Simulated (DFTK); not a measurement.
HfB in DFTK: convergence with tol

Crystal: HfB.

```
CELL_PARAMETERS angstrom
3.26683 0.00000 0.00000
1.63342 2.82916 0.00000
1.63342 0.94305 2.66736
ATOMIC_POSITIONS crystal
Hf 0.50000 0.50000 0.50000
B 0.00000 0.00000 0.00000
```

- Program: DFTK 0.8.2
- Task: convergence study
- Functional: r2SCAN
- Potentials or basis: in-house norm-conserving set (r2SCAN, scalar relativistic)
- Cutoff: 1225 eV
- k mesh: 4 × 4 × 4
- Occupations: fermi-dirac, width 0.15 eV
- Spin: no spin polarisation

These are the settings of the first run; the series varies tol, with any setting tied to it.

Hardware: 1 thread of Intel(R) Xeon(R) Platinum 8175M CPU @ 2.50GHz (Skylake/Cascade Lake), on a shared host.

| tol | energy less the tightest run, at zero smearing (meV/atom) | pressure (GPa) | SCF cycles |
| --- | --- | --- | --- |
| 0.1 | 81.31 | 30.59 | 2 |
| 0.01 | 0.28 | 27.92 | 4 |
| 0.001 | 0.00 | 31.67 | 6 |
| 0.0001 | 0.00 | 31.21 | 8 |
| 1e-05 | 0.00 | 31.24 | 10 |
| 1e-06 | 0.00 | 31.24 | 11 |
| 1e-08 | 0.00 | 31.23 | 16 |

Against the tightest run, the energy stays within 1 meV/atom from 0.01 on; the pressure stays within 0.1 GPa from 0.0001 on. The tightest run that finished is the yardstick and may itself not be fully converged.

Caveat, for the tightest run too: the k mesh is coarse (spacing up to 0.59 Å⁻¹), so the values aren't converged; the pressure on the cell as given is tens of GPa. Spin-orbit coupling is left out, which matters for the levels of Hf.

Time and hardware: 7 timed runs behind this took 30 s to 2 min of wall time each (median 73 s), on one thread of Intel Xeon Platinum 8175M (Skylake/Cascade Lake). Launch command: `julia --threads=1 run.jl`. The machines were shared with other jobs, which can slow a run.
